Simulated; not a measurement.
**K2NaTaBr6: single points about a listed cell**

Aim: see how energy, forces, stress and gap of K2NaTaBr6 answer to swapped elements, other functionals. Nothing is relaxed unless a step says so.

Method: DFT PBE, scalar-relativistic, plane waves, PAW.

1 further run of the same task is left out (for a known fault of the program).

**1. Starting point**

The structure is cubic, space group Fm-3m (No. 225). The conventional cell has a = 11.030 Å, b = 11.030 Å, c = 11.030 Å, α = 90.00°, β = 90.00°, γ = 90.00°. Around K (site symmetry -43m) lie 12 Br at 3.90 Å. Na (site symmetry m-3m) is surrounded by 6 Br at 2.89 Å. Ta (site symmetry m-3m) is surrounded by 6 Br at 2.63 Å. Around Br (site symmetry 4mm) lie 1 Ta at 2.63 Å and 1 Na at 2.89 Å.

Structure file:

```cif
data_structure
_symmetry_space_group_name_H-M 'P 1'
_symmetry_Int_Tables_number 1
_cell_length_a 7.7991
_cell_length_b 7.7991
_cell_length_c 7.7991
_cell_angle_alpha 60.000
_cell_angle_beta 60.000
_cell_angle_gamma 60.000
_cell_volume 335.44
loop_
_atom_site_label
_atom_site_type_symbol
_atom_site_fract_x
_atom_site_fract_y
_atom_site_fract_z
_atom_site_occupancy
K1 K 0.75000 0.75000 0.75000 1
K2 K 0.25000 0.25000 0.25000 1
Na1 Na 0.50000 0.50000 0.50000 1
Ta1 Ta 0.00000 0.00000 0.00000 1
Br1 Br 0.76168 0.23832 0.23832 1
Br2 Br 0.23832 0.23832 0.76168 1
Br3 Br 0.23832 0.76168 0.76168 1
Br4 Br 0.23832 0.76168 0.23832 1
Br5 Br 0.76168 0.23832 0.76168 1
Br6 Br 0.76168 0.76168 0.23832 1
```

The structure comes from the Materials Project (structure only).

**2. Substitution of an element, cell strained: Ta → Os, first probe**

The change: Os takes all sites of Ta, and lengths are scaled by 0.989 as a first guess of the size; strain xx, yy, zz, yz, xz, xy = +4.3, +4.3, +4.3, +0.0, +0.0, +0.0 %.

The input, input.yaml:

```yaml
crystal:
  lattice:
    - [0.0, 5.6887423958, 5.6887423958]
    - [5.6887423958, 0.0, 5.6887423958]
    - [5.6887423958, 5.6887423958, 0.0]
  atoms:
    - { symbol: K, position: [0.75, 0.75, 0.75] }
    - { symbol: K, position: [0.25, 0.25, 0.25] }
    - { symbol: Na, position: [0.5, 0.5, 0.5] }
    - { symbol: Os, position: [0.0, 0.0, 0.0], spin: 1.0 }
    - { symbol: Br, position: [0.761682, 0.238318, 0.238318] }
    - { symbol: Br, position: [0.238318, 0.238318, 0.761682] }
    - { symbol: Br, position: [0.238318, 0.761682, 0.761682] }
    - { symbol: Br, position: [0.238318, 0.761682, 0.238318] }
    - { symbol: Br, position: [0.761682, 0.238318, 0.761682] }
    - { symbol: Br, position: [0.761682, 0.761682, 0.238318] }
basis:
  ecutwfc: 420
kpoints:
  mp_grid: { grid: [4, 4, 4] }
hamiltonian:
  xc: pbe
scf:
  occupations: { method: gaussian, width: 0.1 }
  lower_state_search: "off"
output:
  forces: true
  stress: true
  eigenvalues: true
  populations: true
magnetization:
  spin_polarized: true
```

On the command line:

```sh
$ dft run input.yaml --threads 2 --pin off --max-ram 2662MiB --backend cpu --events-out ev --progress --plain --runs-dir out
```

What it wrote (excerpt; [...] marks lines left out):

```text
[...]
SCF converged after 15 iterations
Magnetization: 1.0000 μB (43.0000 up, 42.0000 down)
Absolute magnetization: 1.1165 μB (∫|ρ↑−ρ↓|, with the PAW one-centre terms)
Spin contamination: 0.0039 ħ² per cell (⟨S²⟩ above its minimum at these occupations)
[...]
Free energy (F): -32654.336654 eV
[...]
E sigma→0 (E₀):  -32654.310676 eV
Entropy (-TS):   -0.051956 eV (-5.196 meV/atom)
Fermi energy:    2.726773 eV
[...]
--- Forces (eV/Å), atoms counted from 1 ---
  atom   1  K      0.00000000     0.00000000     0.00000000
  atom   2  K      0.00000000    -0.00000000     0.00000000
  atom   3  Na     0.00000000    -0.00000000    -0.00000000
  atom   4  Os     0.00000000    -0.00000000    -0.00000000
  atom   5  Br    -1.18821275    -0.00000000     0.00000000
  atom   6  Br     0.00000000    -0.00000000    -1.18821275
  atom   7  Br     1.18821275     0.00000000    -0.00000000
  atom   8  Br     0.00000000    -1.18821275     0.00000000
[...]
--- Stress (GPa, compression-positive) ---
       -3.747243      -0.000000       0.000000
        0.000000      -3.747243       0.000000
        0.000000       0.000000      -3.747243
  P = ⅓ Tr σ = -3.7472 GPa (-37.472 kbar)
--- Band table (eV; the first three rows and the last of 16) ---
[...]
--- Löwdin populations: 10 sites ---
  site symbol       q [e]    m [muB]
     0      K      8.2555     0.0007
     1      K      8.2555     0.0007
     2     Na      8.3313    -0.0018
     3     Os     15.3699     0.8628
     4     Br      7.4205     0.0226
     5     Br      7.4205     0.0226
     6     Br      7.4205     0.0226
     7     Br      7.4205     0.0226
     8     Br      7.4205     0.0226
     9     Br      7.4205     0.0226
  spilling = 0.003117 (of n_electrons = 85.000000)
```

It took 36 s on 2 threads of an x86-64 CPU, shared host; peak memory 0.81 GiB.

Per atom:

```
atom  moment in the atom's sphere (μB)  Löwdin electrons
  K1                              0.00              8.26
  K2                              0.00              8.26
 Na3                              0.00              8.33
 Os4                              0.73             15.37
 Br5                              0.02              7.42
 Br6                              0.02              7.42
 Br7                              0.02              7.42
 Br8                              0.02              7.42
 Br9                              0.02              7.42
Br10                              0.02              7.42
```

The Löwdin counts miss 0.26 of the 85 electrons, which the atomic orbitals do not span, so they are no charges.

**3. One element swapped, cell strained: Ta → Os**

Changes to input.yaml since step 2:

```diff
@@ -9,3 +9,3 @@
     - { symbol: Na, position: [0.5, 0.5, 0.5] }
-    - { symbol: Os, position: [0.0, 0.0, 0.0], spin: 1.0 }
+    - { symbol: Os, position: [0.0, 0.0, 0.0], spin: 0.81 }
     - { symbol: Br, position: [0.761682, 0.238318, 0.238318] }
@@ -19,3 +19,3 @@
 kpoints:
-  mp_grid: { grid: [4, 4, 4] }
+  mp_grid: { grid: [6, 6, 6] }
 hamiltonian:
@@ -24,3 +24,2 @@
   occupations: { method: gaussian, width: 0.1 }
-  lower_state_search: "off"
 output:
```

On the command line:

```sh
$ dft run input.yaml --threads 2 --pin off --max-ram 2662MiB --backend cpu --events-out ev --progress --plain --runs-dir out
```

What it wrote (excerpt; [...] marks lines left out):

```text
Warning: RAYON_NUM_THREADS=2 ignored (pool sized by the plan → 2); use --threads N
[...]
Pseudopotentials: kind: paw
Pseudopotential: K, paw, valence charge 9, recommended cutoff 420 eV (normal), K.paw
Pseudopotential: Na, paw, valence charge 9, recommended cutoff 420 eV (normal), Na.paw
Pseudopotential: Os, paw, valence charge 16, recommended cutoff 420 eV (normal), Os.paw
Pseudopotential: Br, paw, valence charge 7, recommended cutoff 420 eV (normal), Br.paw
Functional definition: PBE
[...]
Crystal: 10 atoms, lattice volume = 368.196 Å³
Basis set: ecut = 420 eV, 7239 PW (Γ), exchange–correlation on 108×108×108 points (8 copies of the dense FFT grid, shifted against one another)
Bands: 53, of which v1, the nominal top of the filled ones, is band 43 counted from 1 (42 counted from 0)
Symmetry: 48 space group operations
[...]
  atom   4  Os     0.00000000    -0.00000000     0.00000000
  atom   5  Br    -1.18840968    -0.00000000     0.00000000
  atom   6  Br    -0.00000000    -0.00000000    -1.18840968
  atom   7  Br     1.18840968     0.00000000     0.00000000
  atom   8  Br     0.00000000    -1.18840968    -0.00000000
[...]
--- Stress (GPa, compression-positive) ---
       -3.749208       0.000000       0.000000
        0.000000      -3.749208       0.000000
        0.000000       0.000000      -3.749208
  P = ⅓ Tr σ = -3.7492 GPa (-37.492 kbar)
--- Band table (eV; the first three rows and the last of 32) ---
[...]
--- Löwdin populations: 10 sites ---
  site symbol       q [e]    m [muB]
     0      K      8.2556     0.0007
     1      K      8.2556     0.0007
     2     Na      8.3313    -0.0018
     3     Os     15.3701     0.8625
     4     Br      7.4204     0.0227
     5     Br      7.4204     0.0227
     6     Br      7.4204     0.0227
     7     Br      7.4204     0.0227
     8     Br      7.4204     0.0227
     9     Br      7.4204     0.0227
  spilling = 0.003117 (of n_electrons = 85.000000)
```

Wall time 70 s (2 threads of an x86-64 CPU, shared host); peak memory 0.96 GiB.

Per atom:

```
atom  moment in the atom's sphere (μB)  Löwdin electrons
  K1                              0.00              8.26
  K2                              0.00              8.26
 Na3                              0.00              8.33
 Os4                              0.73             15.37
 Br5                              0.02              7.42
 Br6                              0.02              7.42
 Br7                              0.02              7.42
 Br8                              0.02              7.42
 Br9                              0.02              7.42
Br10                              0.02              7.42
```

The Löwdin counts miss 0.26 of the 85 electrons, which the atomic orbitals do not span, so they are no charges.

(Continued in part 2 of 2.)
